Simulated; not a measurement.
# C2H5GeN: one molecule under many settings

How do the results and run time of C2H5GeN respond when the settings are drawn wide?

Method: the settings change from run to run; program: unnamed code, Gaussian basis.

## Step 1: The relaxed structure

The structure was relaxed beforehand with PBE0-D4 in a triple-zeta def2 set.

9 atoms, charge 0, spin multiplicity 1.

Atoms are counted from 1 here; the program's logs count them from 0.

Bond lengths: C1–N2 1.275 Å, C1–Ge4 1.968 Å, C1–H5 1.090 Å, N2–C3 1.474 Å, C3–Ge4 1.995 Å, C3–H6 1.092 Å, C3–H7 1.092 Å, Ge4–H8 1.542 Å, Ge4–H9 1.542 Å. Angles: N2–C1–Ge4 97.0°, N2–C1–H5 121.5°, Ge4–C1–H5 141.5°, C1–N2–C3 105.9°, N2–C3–Ge4 89.7°, N2–C3–H6 111.3°, N2–C3–H7 111.3°, Ge4–C3–H6 117.4°, Ge4–C3–H7 117.4°, H6–C3–H7 108.5°, C1–Ge4–C3 67.4°, C1–Ge4–H8 118.6°, C1–Ge4–H9 118.6°, C3–Ge4–H8 119.4°, C3–Ge4–H9 119.4°, H8–Ge4–H9 108.7°.

## Step 2: r2SCAN/aug-cc-pVTZ

Set apart from the defaults: atoms shaken by 0.08 Å, D4 dispersion.

Input file in.yaml:

```yaml
crystal:
  periodic: [false, false, false]
  atoms:
    - {symbol: C, position_ang: [-0.696890, 0.447714, -1.100363]}
    - {symbol: N, position_ang: [0.608019, 0.795349, -1.169355]}
    - {symbol: C, position_ang: [1.061608, 0.152875, 0.106660]}
    - {symbol: Ge, position_ang: [-0.799924, -0.522178, 0.707355]}
    - {symbol: H, position_ang: [-1.372391, 0.736841, -1.925143]}
    - {symbol: H, position_ang: [1.998389, -0.640114, -0.132819]}
    - {symbol: H, position_ang: [1.541662, 0.932900, 0.679236]}
    - {symbol: H, position_ang: [-0.938308, -1.943095, 0.712398]}
    - {symbol: H, position_ang: [-1.291049, 0.290765, 1.891063]}
basis:
  gaussian: {orbitals: aug-cc-pVTZ}
hamiltonian: {xc: {name: r2SCAN}, dispersion: d4}
output: {forces: true}
```

Launch:

```sh
$ dft run in.yaml --threads 2 --pin off --events-out ev --progress --plain --max-ram 4352MiB
```

What it wrote, cut to the lines that bear on the results:

```text
Functional definition: r2SCAN
  name "r2SCAN"
  cite "Furness, Kaplan, Ning, Perdew & Sun, J. Phys. Chem. Lett. 11, 8208 (2020) doi:10.1021/acs.jpclett.0c02405"
  cite "Furness, Kaplan, Ning, Perdew & Sun, J. Phys. Chem. Lett. 11, 9248 (2020) doi:10.1021/acs.jpclett.0c03077"
  parent r2scan
[...]
1354 factors; their error is unknown
[...]
mean field -60160.88155252 eV, -2210.8716185448 hartree, gradient 6.6e-5 eV, S^2 0.000000; 0 other end points of the search recorded, 0 dependent functions left out
[...]
reference -60160.88157378 eV, -2210.8716193264 hartree; 28, 28 occupied and 284, 284 virtual orbitals, 1354 factors
Total energy: -60160.92308244 eV, -2210.8731447415 hartree
Atom 0 at    -0.696890     0.447714    -1.100363 Å, force     2.303945     1.085285    -0.748620 eV/Å
Atom 1 at     0.608019     0.795349    -1.169355 Å, force    -4.200485    -2.315627     1.441243 eV/Å
Atom 2 at     1.061608     0.152875     0.106660 Å, force     2.831701    -1.591921    -0.765651 eV/Å
Atom 3 at    -0.799924    -0.522178     0.707355 Å, force     2.215198     3.088336    -1.820259 eV/Å
Atom 4 at    -1.372391     0.736841    -1.925143 Å, force     0.127193    -0.062513     0.376253 eV/Å
Atom 5 at     1.998389    -0.640114    -0.132819 Å, force    -2.559469     1.804840     0.612558 eV/Å
Atom 6 at     1.541662     0.932900     0.679236 Å, force     0.135795     0.163258     0.625463 eV/Å
Atom 7 at    -0.938308    -1.943095     0.712398 Å, force    -0.499386    -2.070662     0.152469 eV/Å
Atom 8 at    -1.291049     0.290765     1.891063 Å, force    -0.354491    -0.100995     0.126544 eV/Å
Dipole moment:    -0.328535    -0.267878     0.352231 e Å
```

Run time: 4.6 s. Hardware: 2 threads of AMD EPYC 9B45, shared host; peak memory 0.52 GiB.

Largest force 5.008 eV/Å, dipole 2.65 D.

## Step 3: LC-wPBE/def2-SVPD

This run has charge +1, multiplicity 2, atoms shaken by 0.15 Å, a point charge of -1.00 e beside it, high accuracy.

Input file in.yaml:

```yaml
crystal:
  periodic: [false, false, false]
  atoms:
    - {symbol: C, position_ang: [-0.661484, 0.532087, -0.970714]}
    - {symbol: N, position_ang: [0.322805, 0.764385, -1.306112]}
    - {symbol: C, position_ang: [0.908128, 0.137397, 0.198555]}
    - {symbol: Ge, position_ang: [-0.640038, -0.583127, 0.768569]}
    - {symbol: H, position_ang: [-1.381315, 0.818929, -1.913482]}
    - {symbol: H, position_ang: [1.896593, -0.642045, -0.072466]}
    - {symbol: H, position_ang: [1.551493, 0.926887, 0.686399]}
    - {symbol: H, position_ang: [-0.905312, -1.932874, 0.565498]}
    - {symbol: H, position_ang: [-1.416901, 0.180220, 1.579428]}
basis:
  gaussian: {orbitals: def2-SVPD, point_charges: [{charge: -1.00, position_ang: [5.636, -0.999, -0.235]}]}
total_charge: 1
magnetization: {spin_polarized: true, initial_magnetization: 1}
hamiltonian: {xc: {name: LC-wPBE}}
accuracy: high
output: {forces: true}
```

Launched as before.

What it wrote, cut to the lines that bear on the results:

```text
Functional definition: LC-wPBE
  name "LC-wPBE"
  cite "Vydrov & Scuseria, J. Chem. Phys. 125, 234109 (2006) doi:10.1063/1.2409292"
  cite "Heyd & Scuseria, J. Chem. Phys. 120, 7274 (2004) doi:10.1063/1.1668634"
  cite "Ernzerhof & Perdew, J. Chem. Phys. 109, 3313 (1998) doi:10.1063/1.476928"
  cite "Perdew, Burke & Ernzerhof, Phys. Rev. Lett. 77, 3865 (1996) doi:10.1103/PhysRevLett.77.3865"
  parent pbe
[...]
2814 factors; integrals over basis functions are off by at most 4.3e-9 eV
739 factors; integrals over basis functions are off by at most 2.4e-9 eV
[...]
mean field -60131.40410209 eV, -2209.7883422221 hartree, gradient 1.8e-8 eV, S^2 0.759974; 0 other end points of the search recorded, 0 dependent functions left out
[...]
reference -60131.40410209 eV, -2209.7883422221 hartree; 28, 27 occupied and 110, 111 virtual orbitals, 2814 factors
Total energy: -60131.40410209 eV, -2209.7883422221 hartree
Atom 0 at    -0.661484     0.532087    -0.970714 Å, force   -23.660262    -4.111786     2.232752 eV/Å
Atom 1 at     0.322805     0.764385    -1.306112 Å, force    23.082549     3.774585    -3.098876 eV/Å
Atom 2 at     0.908128     0.137397     0.198555 Å, force     8.952261    -0.301685    -1.919873 eV/Å
Atom 3 at    -0.640038    -0.583127     0.768569 Å, force    -0.141089     0.042038    -1.224995 eV/Å
Atom 4 at    -1.381315     0.818929    -1.913482 Å, force    -0.499253    -0.553167     1.729718 eV/Å
Atom 5 at     1.896593    -0.642045    -0.072466 Å, force    -3.083109     1.931592     0.244255 eV/Å
Atom 6 at     1.551493     0.926887     0.686399 Å, force    -1.287584    -0.130323    -0.344782 eV/Å
Atom 7 at    -0.905312    -1.932874     0.565498 Å, force    -0.506729    -2.899220    -0.510182 eV/Å
Atom 8 at    -1.416901     0.180220     1.579428 Å, force    -2.355838     2.177488     2.831481 eV/Å
Dipole moment:     0.277492    -0.085321     0.054337 e Å
```

Wall time 7 s (2 threads of AMD EPYC 9B45, shared host); peak memory 0.78 GiB.

Largest force 24.118 eV/Å, ⟨S²⟩ 0.760.

## Step 4: CAM-B3LYP/x2c-TZVPPall

Options: unrestricted orbitals, D3(BJ) with three-body dispersion.

Input file in.yaml:

```yaml
crystal:
  periodic: [false, false, false]
  atoms:
    - {symbol: C, position_ang: [-0.696023, 0.390731, -1.074738]}
    - {symbol: N, position_ang: [0.548649, 0.663596, -1.131620]}
    - {symbol: C, position_ang: [1.132516, 0.153780, 0.121598]}
    - {symbol: Ge, position_ang: [-0.671044, -0.482905, 0.688885]}
    - {symbol: H, position_ang: [-1.375523, 0.659940, -1.883637]}
    - {symbol: H, position_ang: [1.893604, -0.603636, -0.074833]}
    - {symbol: H, position_ang: [1.586980, 0.957932, 0.703246]}
    - {symbol: H, position_ang: [-0.948287, -1.997681, 0.766638]}
    - {symbol: H, position_ang: [-1.382271, 0.211944, 1.867359]}
basis:
  gaussian: {orbitals: x2c-TZVPPall}
magnetization: {spin_polarized: true, initial_magnetization: 0}
hamiltonian: {xc: {name: CAM-B3LYP}, dispersion: d3bjatm}
```

Same command.

What it wrote, cut to the lines that bear on the results:

```text
Functional definition: CAM-B3LYP
  name "CAM-B3LYP"
  cite "Yanai, Tew & Handy, Chem. Phys. Lett. 393, 51 (2004) doi:10.1016/j.cplett.2004.06.011"
  cite "Iikura, Tsuneda, Yanai & Hirao, J. Chem. Phys. 115, 3540 (2001) doi:10.1063/1.1383587"
  cite "Becke, Phys. Rev. A 38, 3098 (1988) doi:10.1103/PhysRevA.38.3098"
  cite "Lee, Yang & Parr, Phys. Rev. B 37, 785 (1988) doi:10.1103/PhysRevB.37.785"
  cite "Vosko, Wilk & Nusair, Can. J. Phys. 58, 1200 (1980) doi:10.1139/p80-159"
[...]
  # Exact exchange under (alpha + beta erf(omega r))/r, Becke's under what is left of 1/r.
[...]
1227 factors; their error is unknown
304 factors; integrals over basis functions are off by at most 9.7e-6 eV
[...]
mean field -60759.85078152 eV, -2232.8833317149 hartree, gradient 1.9e-5 eV, S^2 0.000000; 0 other end points of the search recorded, 0 dependent functions left out
reference -60759.85090622 eV, -2232.8833362975 hartree; 28, 28 occupied and 183, 183 virtual orbitals, 1227 factors
Total energy: -60759.99599779 eV, -2232.8886683142 hartree
Relativity: scalar
```

It took 3.5 s on 2 threads of AMD EPYC 9B45, shared host; peak memory 0.81 GiB.

⟨S²⟩ 0.000.

## Step 5: SPW92/6-31G

in.yaml: that of step 4 with these lines changed.

```diff
@@ -13,4 +13,4 @@
 basis:
-  gaussian: {orbitals: x2c-TZVPPall}
-magnetization: {spin_polarized: true, initial_magnetization: 0}
-hamiltonian: {xc: {name: CAM-B3LYP}, dispersion: d3bjatm}
+  gaussian: {orbitals: 6-31G}
+hamiltonian: {xc: {name: SPW92}}
+output: {forces: true}
```

Launched as before.

What it wrote, cut to the lines that bear on the results:

```text
Functional definition: SPW92
  name "SPW92"
  cite "Dirac, Proc. Camb. Phil. Soc. 26, 376 (1930) doi:10.1017/S0305004100016108"
  cite "Slater, Phys. Rev. 81, 385 (1951) doi:10.1103/PhysRev.81.385"
  cite "Perdew & Wang, Phys. Rev. B 45, 13244 (1992) doi:10.1103/PhysRevB.45.13244"
[...]
796 factors; integrals over basis functions are off by at most 4.0e-4 eV
[...]
mean field -60032.51565592 eV, -2206.1542588545 hartree, gradient 1.8e-5 eV, S^2 0.000000; 0 other end points of the search recorded, 0 dependent functions left out
[...]
reference -60032.51568834 eV, -2206.1542600458 hartree; 28, 28 occupied and 38, 38 virtual orbitals, 796 factors
Total energy: -60032.51568834 eV, -2206.1542600458 hartree
Atom 0 at    -0.696023     0.390731    -1.074738 Å, force    -1.206345    -0.206302    -0.063057 eV/Å
Atom 1 at     0.548649     0.663596    -1.131620 Å, force     1.438249     0.511263    -0.461020 eV/Å
Atom 2 at     1.132516     0.153780     0.121598 Å, force     0.018699    -0.004820     0.020193 eV/Å
Atom 3 at    -0.671044    -0.482905     0.688885 Å, force    -0.271646    -0.132670     0.157844 eV/Å
Atom 4 at    -1.375523     0.659940    -1.883637 Å, force    -0.282108    -0.014400    -0.080597 eV/Å
Atom 5 at     1.893604    -0.603636    -0.074833 Å, force     0.237965    -0.317169    -0.018995 eV/Å
Atom 6 at     1.586980     0.957932     0.703246 Å, force     0.124546     0.263149     0.270214 eV/Å
Atom 7 at    -0.948287    -1.997681     0.766638 Å, force    -0.015176    -0.124078     0.050643 eV/Å
Atom 8 at    -1.382271     0.211944     1.867359 Å, force    -0.044183     0.025027     0.124775 eV/Å
Dipole moment:    -0.118678    -0.168190     0.290722 e Å
```

Run time: 0.6 s. Hardware: 2 threads of AMD EPYC 9B45, shared host.

Largest force 1.595 eV/Å, dipole 1.71 D.

(Continued in part 2 of 2.)
